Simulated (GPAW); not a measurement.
**Cd2S in GPAW: the effect of target pressure**

Crystal: Cd2S.

```
CELL_PARAMETERS angstrom
3.96267 0.00000 0.00000
-1.98134 3.43177 0.00000
0.00000 0.00000 5.80919
ATOMIC_POSITIONS crystal
Cd 0.33333 0.66667 0.93272
Cd 0.66667 0.33333 0.57873
S 0.33333 0.66667 0.36571
```

The cell comes from a database or a generator and needn't be the stable form of this composition.

Alike in all runs:

```yaml
Program: GPAW 26.7.0
Task: relaxation of cell and atoms
Functional: PBEsol
Potentials_or_basis: PAW data sets generated in the run's folder for this functional
Cutoff: 600 eV
Basis: pw
k_mesh: 6 × 6 × 4
Occupations: fermi-dirac, width 0.05 eV
Spin: no spin polarisation
```

Each run relaxes the cell or the atoms first.

| target pressure | target pressure | relaxed volume (Å³/atom) | gap on the mesh (eV) |
| --- | --- | --- | --- |
| 0 GPa | - | 24.21 | 0.23 |
| 2 GPa | 2 GPa | 23.21 | 0.28 |
| 5 GPa | 5 GPa | ? | ? |
| 10 GPa | 10 GPa | 20.47 | none |
| 20 GPa | 20 GPa | 18.18 | none |
| 30 GPa | 30 GPa | 16.86 | none |

What does the run with target pressure 5 GPa give?

Relaxed volume 22.01 Å³/atom; gap on the mesh 0.29 eV.

Worked out: In Murnaghan's law V^(-B') rises as a straight line in P. The other rows fit best with B' = 3.2, V0 = 24.23 Å³/atom and B0 = 44 GPa, which gives 21.97 Å³/atom at 5 GPa, against the run's 22.01.

Caveats: the real-space grid changes only in steps as the cell moves; the volume moved by over 15 % at a fixed basis, so the end points are rough (some runs).

A k mesh can miss the band edges.

A gap of «none» marks a metal or a gap under the smearing width.

Time and hardware: 6 timed runs behind this (PBEsol cell relaxation; inputs of 3 atoms) needed 2.1 to 2.8 min of wall time each (median 2.4 min), on one thread of AMD EPYC 9R45 (Zen 5). The hosts were shared, so the times are rough.
